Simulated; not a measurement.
**CH₅AlN₂: a spread of methods and bases**

Aim: run CH₅AlN₂ under a spread of inputs, and see what each costs and gives.

Program: an electronic-structure code, Gaussian basis. Level of theory: the settings change from run to run. These are calculated values, not measurements.

## Step 1: The molecule

The geometry comes from an earlier relaxation with PBE0-D4 in a triple-zeta def2 set; it is a stationary point, not always the lowest conformer.

SMILES `N=[CH][AlH][NH2]`, 9 atoms, charge 0, spin multiplicity 1.

Atoms are counted from 1 here; the program's logs count them from 0.

Bond lengths: N1–C2 1.277 Å, N1–H5 1.025 Å, C2–Al3 1.974 Å, C2–H6 1.104 Å, Al3–N4 1.769 Å, Al3–H7 1.578 Å, N4–H8 1.007 Å, N4–H9 1.007 Å. Angles: C2–N1–H5 112.3°, N1–C2–Al3 114.9°, N1–C2–H6 120.4°, Al3–C2–H6 124.7°, C2–Al3–N4 117.9°, C2–Al3–H7 122.8°, N4–Al3–H7 119.4°, Al3–N4–H8 124.5°, Al3–N4–H9 125.6°, H8–N4–H9 109.9°.

## Step 2: RPBE/STO-3G

Set apart from the defaults: a point charge of 1.00 e beside it, D4 dispersion, relativity set to none.

Contents of in.yaml:

```yaml
crystal:
  periodic: [false, false, false]
  atoms:
    - {symbol: N, position_ang: [0.065900, 1.751160, -1.502672]}
    - {symbol: C, position_ang: [-0.423291, 1.056278, -0.549672]}
    - {symbol: Al, position_ang: [0.642699, -0.526166, -0.041894]}
    - {symbol: N, position_ang: [0.029084, -1.553544, 1.260355]}
    - {symbol: H, position_ang: [-0.519262, 2.560307, -1.733335]}
    - {symbol: H, position_ang: [-1.374257, 1.353008, -0.073579]}
    - {symbol: H, position_ang: [2.002899, -0.901406, -0.747336]}
    - {symbol: H, position_ang: [0.489825, -2.383360, 1.598240]}
    - {symbol: H, position_ang: [-0.824897, -1.402577, 1.772691]}
basis:
  gaussian: {orbitals: STO-3G, point_charges: [{charge: 1.00, position_ang: [4.618, -0.836, -0.495]}]}
hamiltonian: {xc: {name: RPBE}, dispersion: d4, pseudopotentials: {relativity: none}}
```

Command:

```
> dft run in.yaml --threads 2 --pin off --events-out ev --progress --plain --max-ram 4352MiB
```

The log of the run:

```text
Functional definition: RPBE
  name "RPBE"
  cite "Hammer, Hansen & Nørskov, Phys. Rev. B 59, 7413 (1999) doi:10.1103/PhysRevB.59.7413"
  cite "Perdew, Burke & Ernzerhof, Phys. Rev. Lett. 77, 3865 (1996) doi:10.1103/PhysRevLett.77.3865"
  parameter kappa = 0.804
  parameter beta = 0.06672455060314922
  exchange = rpbe_x(kappa = kappa, mu = beta*pi^2/3)
  correlation = pbe_c(beta = beta)
364 factors; integrals over basis functions are off by at most 4.7e-5 eV
mean field evaluation 1: about -10559.4199 eV, gradient 3.4e1 eV
mean field evaluation 2: about -10541.6445 eV, gradient 8.5e1 eV
mean field evaluation 4: about -10563.0412 eV, gradient 5.7e0 eV
mean field evaluation 8: about -10563.0534 eV, gradient 4.3e-1 eV
mean field -10563.05418525 eV, -388.1850814126 hartree, gradient 3.0e-5 eV, S^2 0.000000; 0 other end points of the search recorded, 0 dependent functions left out
reference -10563.05420885 eV, -388.1850822801 hartree; 19, 19 occupied and 10, 10 virtual orbitals, 364 factors
Total energy: -10563.56928053 eV, -388.2040108151 hartree
```

Run time: 0.4 s. Hardware: 2 threads of Arm Neoverse V2, shared host.

## Step 3: rPW86-PBE/cc-pVTZ

Options: atoms shaken by 0.08 Å, D4 dispersion, relativity set to scalar.

Contents of in.yaml:

```yaml
crystal:
  periodic: [false, false, false]
  atoms:
    - {symbol: N, position_ang: [0.063411, 1.794175, -1.435974]}
    - {symbol: C, position_ang: [-0.403274, 1.124284, -0.448785]}
    - {symbol: Al, position_ang: [0.629856, -0.526491, -0.188290]}
    - {symbol: N, position_ang: [0.142893, -1.548767, 1.279572]}
    - {symbol: H, position_ang: [-0.366304, 2.487347, -1.658508]}
    - {symbol: H, position_ang: [-1.290816, 1.529700, -0.140170]}
    - {symbol: H, position_ang: [1.908341, -0.801789, -0.696584]}
    - {symbol: H, position_ang: [0.430424, -2.408760, 1.613363]}
    - {symbol: H, position_ang: [-0.816369, -1.474748, 1.817164]}
basis:
  gaussian: {orbitals: cc-pVTZ}
hamiltonian: {xc: {name: rPW86-PBE}, dispersion: d4, pseudopotentials: {relativity: scalar}}
output: {forces: true}
```

Launched as before.

The log of the run (excerpt; [...] marks lines left out):

```text
Functional definition: rPW86-PBE
  name "rPW86-PBE"
  cite "Murray, Lee & Langreth, J. Chem. Theory Comput. 5, 2754 (2009) doi:10.1021/ct900365q"
  cite "Perdew, Burke & Ernzerhof, Phys. Rev. Lett. 77, 3865 (1996) doi:10.1103/PhysRevLett.77.3865"
  parent pbe
[...]
1087 factors; their error is unknown
[...]
mean field -10724.09341512 eV, -394.1031639542 hartree, gradient 1.7e-5 eV, S^2 0.000000; 0 other end points of the search recorded, 0 dependent functions left out
[...]
reference -10724.09353190 eV, -394.1031682457 hartree; 19, 19 occupied and 175, 175 virtual orbitals, 1087 factors
Total energy: -10724.25579928 eV, -394.1091314620 hartree
Relativity: scalar
Atom 0 at     0.063411     1.794175    -1.435974 Å, force     8.147985   -10.633261     2.346842 eV/Å
Atom 1 at    -0.403274     1.124284    -0.448785 Å, force     1.398010    -0.680676    -1.458831 eV/Å
Atom 2 at     0.629856    -0.526491    -0.188290 Å, force    -3.037968     0.090941     2.964245 eV/Å
Atom 3 at     0.142893    -1.548767     1.279572 Å, force    -3.394244     2.351906     0.145674 eV/Å
Atom 4 at    -0.366304     2.487347    -1.658508 Å, force    -6.888799    10.794174    -3.254326 eV/Å
Atom 5 at    -1.290816     1.529700    -0.140170 Å, force    -2.711561     0.516342     1.943988 eV/Å
Atom 6 at     1.908341    -0.801789    -0.696584 Å, force     2.927014    -0.647667    -1.520523 eV/Å
Atom 7 at     0.430424    -2.408760     1.613363 Å, force     1.411098    -2.205554     0.392488 eV/Å
Atom 8 at    -0.816369    -1.474748     1.817164 Å, force     2.148465     0.413796    -1.559556 eV/Å
Dipole moment:    -0.427053    -0.110313     0.162996 e Å
```

Run time: 5.5 s. Hardware: 2 threads of Arm Neoverse V2, shared host.

Largest force 13.600 eV/Å, dipole 2.26 D.

## Step 4: B2GP-PLYP/STO-3G

Contents of in.yaml:

```yaml
crystal:
  periodic: [false, false, false]
  atoms:
    - {symbol: N, position_ang: [0.065900, 1.751160, -1.502672]}
    - {symbol: C, position_ang: [-0.423291, 1.056278, -0.549672]}
    - {symbol: Al, position_ang: [0.642699, -0.526166, -0.041894]}
    - {symbol: N, position_ang: [0.029084, -1.553544, 1.260355]}
    - {symbol: H, position_ang: [-0.519262, 2.560307, -1.733335]}
    - {symbol: H, position_ang: [-1.374257, 1.353008, -0.073579]}
    - {symbol: H, position_ang: [2.002899, -0.901406, -0.747336]}
    - {symbol: H, position_ang: [0.489825, -2.383360, 1.598240]}
    - {symbol: H, position_ang: [-0.824897, -1.402577, 1.772691]}
basis:
  gaussian: {orbitals: STO-3G}
hamiltonian: {xc: {name: B2GP-PLYP}}
output: {forces: true}
```

Launched as before.

The log of the run (excerpt; [...] marks lines left out):

```text
Functional definition: B2GP-PLYP
  name "B2GP-PLYP"
  cite "Karton, Tarnopolsky, Lamère, Schatz & Martin, J. Phys. Chem. A 112, 12868 (2008) doi:10.1021/jp801805p"
  cite "Becke, Phys. Rev. A 38, 3098 (1988) doi:10.1103/PhysRevA.38.3098"
  cite "Lee, Yang & Parr, Phys. Rev. B 37, 785 (1988) doi:10.1103/PhysRevB.37.785"
[...]
364 factors; integrals over basis functions are off by at most 4.7e-5 eV
[...]
mean field -10547.81319317 eV, -387.6249852844 hartree, gradient 3.2e-6 eV, S^2 0.000000; 0 other end points of the search recorded, 0 dependent functions left out
8 core orbitals not correlated: weight in the atoms' cores, before any rotation towards them, 0.999 or more for the frozen orbitals, at most 0.000 for the correlated occupied ones
reference -10547.81328255 eV, -387.6249885692 hartree; 11, 11 occupied and 10, 10 virtual orbitals, 364 factors
second order -6.32028529 eV of doubles, -0.00000000 eV of singles
[...]
Total energy: -10550.08858526 eV, -387.7086044013 hartree
Atom 0 at     0.065900     1.751160    -1.502672 Å, force     2.738044    -0.068510    -2.028462 eV/Å
Atom 1 at    -0.423291     1.056278    -0.549672 Å, force    -0.179958    -2.567685     2.278915 eV/Å
Atom 2 at     0.642699    -0.526166    -0.041894 Å, force     0.347973    -0.494053     0.148878 eV/Å
Atom 3 at     0.029084    -1.553544     1.260355 Å, force     1.122004     1.875401    -2.376708 eV/Å
Atom 4 at    -0.519262     2.560307    -1.733335 Å, force    -1.485728     1.754590    -0.333172 eV/Å
Atom 5 at    -1.374257     1.353008    -0.073579 Å, force    -0.345177    -0.016026     0.276160 eV/Å
Atom 6 at     2.002899    -0.901406    -0.747336 Å, force    -1.649254     0.426649     0.878922 eV/Å
Atom 7 at     0.489825    -2.383360     1.598240 Å, force     0.565277    -1.085827     0.470403 eV/Å
Atom 8 at    -0.824897    -1.402577     1.772691 Å, force    -1.113180     0.175463     0.685064 eV/Å
Dipole moment:    -0.280096    -0.146068     0.332866 e Å
```

Run time: 1.2 s. Hardware: 2 threads of Arm Neoverse V2, shared host.

Largest force 3.438 eV/Å, dipole 2.20 D.

## Step 5: B3LYP/def2-mTZVP

Set apart from the defaults: atoms shaken by 0.15 Å, D4 dispersion.

Contents of in.yaml:

```yaml
crystal:
  periodic: [false, false, false]
  atoms:
    - {symbol: N, position_ang: [0.362443, 1.626337, -1.602081]}
    - {symbol: C, position_ang: [-0.423081, 1.030048, -0.431856]}
    - {symbol: Al, position_ang: [0.545785, -0.351054, -0.085058]}
    - {symbol: N, position_ang: [0.464709, -1.646188, 1.373371]}
    - {symbol: H, position_ang: [-0.249682, 2.484248, -1.776086]}
    - {symbol: H, position_ang: [-1.246860, 1.418838, -0.313160]}
    - {symbol: H, position_ang: [1.937763, -0.780903, -0.862039]}
    - {symbol: H, position_ang: [0.643123, -2.485913, 1.339035]}
    - {symbol: H, position_ang: [-0.997723, -1.295779, 1.915061]}
basis:
  gaussian: {orbitals: def2-mTZVP}
hamiltonian: {xc: {name: B3LYP}, dispersion: d4}
```

The command is unchanged.

The log of the run (excerpt; [...] marks lines left out):

```text
Functional definition: B3LYP
  name "B3LYP"
  cite "Stephens, Devlin, Chabalowski & Frisch, J. Phys. Chem. 98, 11623 (1994) doi:10.1021/j100096a001"
  cite "Becke, Phys. Rev. A 38, 3098 (1988) doi:10.1103/PhysRevA.38.3098"
  cite "Lee, Yang & Parr, Phys. Rev. B 37, 785 (1988) doi:10.1103/PhysRevB.37.785"
  cite "Vosko, Wilk & Nusair, Can. J. Phys. 58, 1200 (1980) doi:10.1139/p80-159"
[...]
928 factors; their error is unknown
[...]
mean field -10690.92304485 eV, -392.8841753303 hartree, gradient 3.5e-5 eV, S^2 0.000000; 0 other end points of the search recorded, 0 dependent functions left out
reference -10690.92331779 eV, -392.8841853608 hartree; 19, 19 occupied and 75, 75 virtual orbitals, 928 factors
Total energy: -10691.16697419 eV, -392.8931395681 hartree
```

Run time: 1.1 s. Hardware: 2 threads of Arm Neoverse V2, shared host.

## Step 6: HSE06/6-31G

This run has atoms shaken by 0.15 Å.

Contents of in.yaml:

```yaml
crystal:
  periodic: [false, false, false]
  atoms:
    - {symbol: N, position_ang: [0.152366, 1.923671, -1.715018]}
    - {symbol: C, position_ang: [-0.340952, 1.261873, -0.418919]}
    - {symbol: Al, position_ang: [0.330700, -0.565915, 0.122381]}
    - {symbol: N, position_ang: [0.229853, -1.594849, 1.173580]}
    - {symbol: H, position_ang: [-0.450326, 2.707239, -1.819327]}
    - {symbol: H, position_ang: [-1.590584, 1.154585, -0.147599]}
    - {symbol: H, position_ang: [1.982171, -1.141421, -0.757421]}
    - {symbol: H, position_ang: [0.299652, -2.346604, 1.588096]}
    - {symbol: H, position_ang: [-0.977024, -1.495560, 1.886118]}
basis:
  gaussian: {orbitals: 6-31G}
hamiltonian: {xc: {name: HSE06}}
```

Launched as before.

The log of the run (excerpt; [...] marks lines left out):

```text
Functional definition: HSE06
  name "HSE06"
  cite "Heyd, Scuseria & Ernzerhof, J. Chem. Phys. 118, 8207 (2003) doi:10.1063/1.1564060"
  cite "Krukau, Vydrov, Izmaylov & Scuseria, J. Chem. Phys. 125, 224106 (2006) doi:10.1063/1.2404663"
  cite "Heyd & Scuseria, J. Chem. Phys. 120, 7274 (2004) doi:10.1063/1.1668634"
  cite "Ernzerhof & Perdew, J. Chem. Phys. 109, 3313 (1998) doi:10.1063/1.476928"
  cite "Perdew, Burke & Ernzerhof, Phys. Rev. Lett. 77, 3865 (1996) doi:10.1103/PhysRevLett.77.3865"
  parent pbe
[...]
  # The whole range is PBE's own exchange, as in plane waves. The composition of these papers is wPBEh.
[...]
692 factors; integrals over basis functions are off by at most 2.6e-4 eV
108 factors; integrals over basis functions are off by at most 3.9e-7 eV
[...]
mean field -10676.76062935 eV, -392.3637161605 hartree, gradient 2.4e-5 eV, S^2 0.000000; 0 other end points of the search recorded, 0 dependent functions left out
reference -10676.76066920 eV, -392.3637176249 hartree; 19, 19 occupied and 31, 31 virtual orbitals, 692 factors
Total energy: -10676.76066920 eV, -392.3637176249 hartree
```

Run time: 0.85 s. Hardware: 2 threads of Arm Neoverse V2, shared host.

## Step 7: RPBE/def2-TZVPP

Set apart from the defaults: charge -1, multiplicity 2.

Contents of in.yaml:

```yaml
crystal:
  periodic: [false, false, false]
  atoms:
    - {symbol: N, position_ang: [0.065900, 1.751160, -1.502672]}
    - {symbol: C, position_ang: [-0.423291, 1.056278, -0.549672]}
    - {symbol: Al, position_ang: [0.642699, -0.526166, -0.041894]}
    - {symbol: N, position_ang: [0.029084, -1.553544, 1.260355]}
    - {symbol: H, position_ang: [-0.519262, 2.560307, -1.733335]}
    - {symbol: H, position_ang: [-1.374257, 1.353008, -0.073579]}
    - {symbol: H, position_ang: [2.002899, -0.901406, -0.747336]}
    - {symbol: H, position_ang: [0.489825, -2.383360, 1.598240]}
    - {symbol: H, position_ang: [-0.824897, -1.402577, 1.772691]}
basis:
  gaussian: {orbitals: def2-TZVPP}
total_charge: -1
magnetization: {spin_polarized: true, initial_magnetization: 1}
hamiltonian: {xc: {name: RPBE}}
output: {forces: true}
```

The command is unchanged.

The log of the run (excerpt; [...] marks lines left out):

```text
Functional definition: RPBE
  name "RPBE"
  cite "Hammer, Hansen & Nørskov, Phys. Rev. B 59, 7413 (1999) doi:10.1103/PhysRevB.59.7413"
  cite "Perdew, Burke & Ernzerhof, Phys. Rev. Lett. 77, 3865 (1996) doi:10.1103/PhysRevLett.77.3865"
[...]
1054 factors; their error is unknown
[...]
mean field -10696.41706422 eV, -393.0860768183 hartree, gradient 1.1e-5 eV, S^2 0.755246; 1 other end points of the search recorded, 0 dependent functions left out
[...]
reference -10696.41711086 eV, -393.0860785322 hartree; 20, 19 occupied and 185, 186 virtual orbitals, 1054 factors
Total energy: -10696.41711086 eV, -393.0860785322 hartree
Atom 0 at     0.065900     1.751160    -1.502672 Å, force     1.266898     1.866046    -2.522554 eV/Å
Atom 1 at    -0.423291     1.056278    -0.549672 Å, force    -0.201367    -2.172454     1.961350 eV/Å
Atom 2 at     0.642699    -0.526166    -0.041894 Å, force    -0.301128     1.376251    -0.895774 eV/Å
Atom 3 at     0.029084    -1.553544     1.260355 Å, force    -0.264241    -1.022924     1.040161 eV/Å
Atom 4 at    -0.519262     2.560307    -1.733335 Å, force    -0.304966     0.435988    -0.126988 eV/Å
Atom 5 at    -1.374257     1.353008    -0.073579 Å, force    -0.477036     0.060394     0.311158 eV/Å
Atom 6 at     2.002899    -0.901406    -0.747336 Å, force     0.463762    -0.252410    -0.141967 eV/Å
Atom 7 at     0.489825    -2.383360     1.598240 Å, force     0.088899    -0.322382     0.199741 eV/Å
Atom 8 at    -0.824897    -1.402577     1.772691 Å, force    -0.270823     0.031492     0.174874 eV/Å
Dipole moment:    -0.497319    -0.221208     0.552697 e Å
```

Run time: 4.7 s. Hardware: 2 threads of Arm Neoverse V2, shared host.

Largest force 3.384 eV/Å, ⟨S²⟩ 0.755.

## Step 8: BHLYP/aug-cc-pVDZ

Options: a point charge of 0.50 e beside it, the search for lower states set to off.

in.yaml: that of step 7 with these lines changed.

```diff
@@ -13,6 +13,4 @@
 basis:
-  gaussian: {orbitals: def2-TZVPP}
-total_charge: -1
-magnetization: {spin_polarized: true, initial_magnetization: 1}
-hamiltonian: {xc: {name: RPBE}}
-output: {forces: true}
+  gaussian: {orbitals: aug-cc-pVDZ, point_charges: [{charge: 0.50, position_ang: [6.133, -0.776, 0.699]}]}
+hamiltonian: {xc: {name: BHLYP}}
+scf: {lower_state_search: off}
```

Launched as before.

The log of the run (excerpt; [...] marks lines left out):

```text
Functional definition: BHLYP
  name "BHLYP"
  cite "Becke, J. Chem. Phys. 98, 1372 (1993) doi:10.1063/1.464304"
  cite "Becke, Phys. Rev. A 38, 3098 (1988) doi:10.1103/PhysRevA.38.3098"
  cite "Lee, Yang & Parr, Phys. Rev. B 37, 785 (1988) doi:10.1103/PhysRevB.37.785"
[...]
1475 factors; their error is unknown
[...]
mean field -10693.54999913 eV, -392.9807141193 hartree, gradient 4.4e-6 eV, S^2 0.000000; 0 other end points of the search recorded, 0 dependent functions left out
reference -10693.55021962 eV, -392.9807222225 hartree; 19, 19 occupied and 122, 122 virtual orbitals, 1475 factors
Total energy: -10693.55021962 eV, -392.9807222225 hartree
Checks for a lower state left out: stability, starts, cluster_reference, orbital_swaps, neighbouring_geometries, increment
```

Wall time 1.1 s (2 threads of Arm Neoverse V2, shared host).

## Step 9: wB97X/6-31G*

Set apart from the defaults: unrestricted orbitals.

in.yaml: that of step 8 with these lines changed.

```diff
@@ -13,4 +13,5 @@
 basis:
-  gaussian: {orbitals: aug-cc-pVDZ, point_charges: [{charge: 0.50, position_ang: [6.133, -0.776, 0.699]}]}
-hamiltonian: {xc: {name: BHLYP}}
-scf: {lower_state_search: off}
+  gaussian: {orbitals: "6-31G*"}
+magnetization: {spin_polarized: true, initial_magnetization: 0}
+hamiltonian: {xc: {name: wB97X}}
+output: {forces: true}
```

Same command.

The log of the run (excerpt; [...] marks lines left out):

```text
Functional definition: wB97X
  name "wB97X"
  cite "Chai & Head-Gordon, J. Chem. Phys. 128, 084106 (2008) doi:10.1063/1.2834918"
  cite "Becke, J. Chem. Phys. 107, 8554 (1997) doi:10.1063/1.475007"
[...]
  # The coefficients of nought are those of the uniform gas.
[...]
      + exact_x_lr(omega)
[...]
      + integral(e_c_pw_opposite_spin*poly(b97_u_opposite, 1, cos1, cos2, cos3, cos4))
741 factors; integrals over basis functions are off by at most 6.0e-4 eV
210 factors; integrals over basis functions are off by at most 4.2e-6 eV
[...]
mean field -10693.40897008 eV, -392.9755313974 hartree, gradient 6.5e-5 eV, S^2 0.000000; 0 other end points of the search recorded, 0 dependent functions left out
[...]
reference -10693.40893587 eV, -392.9755301404 hartree; 19, 19 occupied and 55, 55 virtual orbitals, 741 factors
Total energy: -10693.40893587 eV, -392.9755301404 hartree
Atom 0 at     0.065900     1.751160    -1.502672 Å, force     0.293904     0.134132    -0.336391 eV/Å
Atom 1 at    -0.423291     1.056278    -0.549672 Å, force    -0.159833    -0.199973     0.289315 eV/Å
Atom 2 at     0.642699    -0.526166    -0.041894 Å, force     0.007755     0.135053    -0.117218 eV/Å
Atom 3 at     0.029084    -1.553544     1.260355 Å, force     0.010923    -0.028501     0.015481 eV/Å
Atom 4 at    -0.519262     2.560307    -1.733335 Å, force    -0.091554     0.051084     0.027616 eV/Å
Atom 5 at    -1.374257     1.353008    -0.073579 Å, force    -0.054119     0.031848     0.014244 eV/Å
Atom 6 at     2.002899    -0.901406    -0.747336 Å, force     0.054700    -0.020196    -0.024190 eV/Å
Atom 7 at     0.489825    -2.383360     1.598240 Å, force     0.079970    -0.135367     0.051765 eV/Å
Atom 8 at    -0.824897    -1.402577     1.772691 Å, force    -0.141745     0.031920     0.079378 eV/Å
Dipole moment:    -0.432320    -0.088264     0.398857 e Å
```

Wall time 5.5 s (2 threads of Arm Neoverse V2, shared host).

Largest force 0.466 eV/Å, dipole 2.86 D, ⟨S²⟩ 0.000.

## Step 10: B3LYP/cc-pVTZ-DK

This run has charge +1, multiplicity 2, D4 dispersion, the search for lower states set to full.

in.yaml: that of step 9 with these lines changed.

```diff
@@ -13,5 +13,6 @@
 basis:
-  gaussian: {orbitals: "6-31G*"}
-magnetization: {spin_polarized: true, initial_magnetization: 0}
-hamiltonian: {xc: {name: wB97X}}
-output: {forces: true}
+  gaussian: {orbitals: cc-pVTZ-DK}
+total_charge: 1
+magnetization: {spin_polarized: true, initial_magnetization: 1}
+hamiltonian: {xc: {name: B3LYP}, dispersion: d4}
+scf: {lower_state_search: full}
```

Same command.

The log of the run (excerpt; [...] marks lines left out):

```text
Functional definition: B3LYP
  name "B3LYP"
  cite "Stephens, Devlin, Chabalowski & Frisch, J. Phys. Chem. 98, 11623 (1994) doi:10.1021/j100096a001"
  cite "Becke, Phys. Rev. A 38, 3098 (1988) doi:10.1103/PhysRevA.38.3098"
  cite "Lee, Yang & Parr, Phys. Rev. B 37, 785 (1988) doi:10.1103/PhysRevB.37.785"
  cite "Vosko, Wilk & Nusair, Can. J. Phys. 58, 1200 (1980) doi:10.1139/p80-159"
[...]
1105 factors; their error is unknown
[...]
mean field -10702.91725164 eV, -393.3249542999 hartree, gradient 1.3e-5 eV, S^2 0.760787; 7 other end points of the search recorded, 0 dependent functions left out
reference -10702.91751503 eV, -393.3249639794 hartree; 19, 18 occupied and 175, 176 virtual orbitals, 1105 factors
Total energy: -10703.11320000 eV, -393.3321552694 hartree
Relativity: scalar
```

Wall time 20 s (2 threads of Arm Neoverse V2, shared host); peak memory 0.61 GiB.

⟨S²⟩ 0.761.

## Step 11: The runs in one table

```
            level  charge  multiplicity               geometry  functions  energy (eV)    time
      RPBE/STO-3G       0             1  relaxed, point charge         29   -10563.569   0.4 s
rPW86-PBE/cc-pVTZ       0             1                 shaken        194   -10724.256   5.5 s
 B2GP-PLYP/STO-3G       0             1                relaxed         29   -10550.089   1.2 s
 B3LYP/def2-mTZVP       0             1                 shaken         94   -10691.167   1.1 s
      HSE06/6-31G       0             1                 shaken         50   -10676.761  0.85 s
  RPBE/def2-TZVPP      -1             2                relaxed        205   -10696.417   4.7 s
BHLYP/aug-cc-pVDZ       0             1  relaxed, point charge        141   -10693.550   1.1 s
     wB97X/6-31G*       0             1                relaxed         74   -10693.409   5.5 s
 B3LYP/cc-pVTZ-DK       1             2                relaxed        194   -10703.113    20 s
```

## Step 12: Results

| quantity | value |
| --- | --- |
| runs | 9 |
| quickest | RPBE/STO-3G, 0.4 s |
| slowest | B3LYP/cc-pVTZ-DK, 20 s |
| spread of total energies, same state and geometry | 143.3 eV |
| dipole, same state and geometry | 2.20 to 2.86 D |

B3LYP/cc-pVTZ-DK took 49 times as long as RPBE/STO-3G. The jobs differ in tasks and options as well as level. The totals spread over 143 eV; they can't be compared across methods or bases. At the PBE0-D4/def2-TZVP geometry and in the same state, runs without warnings or point charges leave forces up to 3.44 eV/Å (B2GP-PLYP/STO-3G), against 13.6 eV/Å where the atoms were moved.
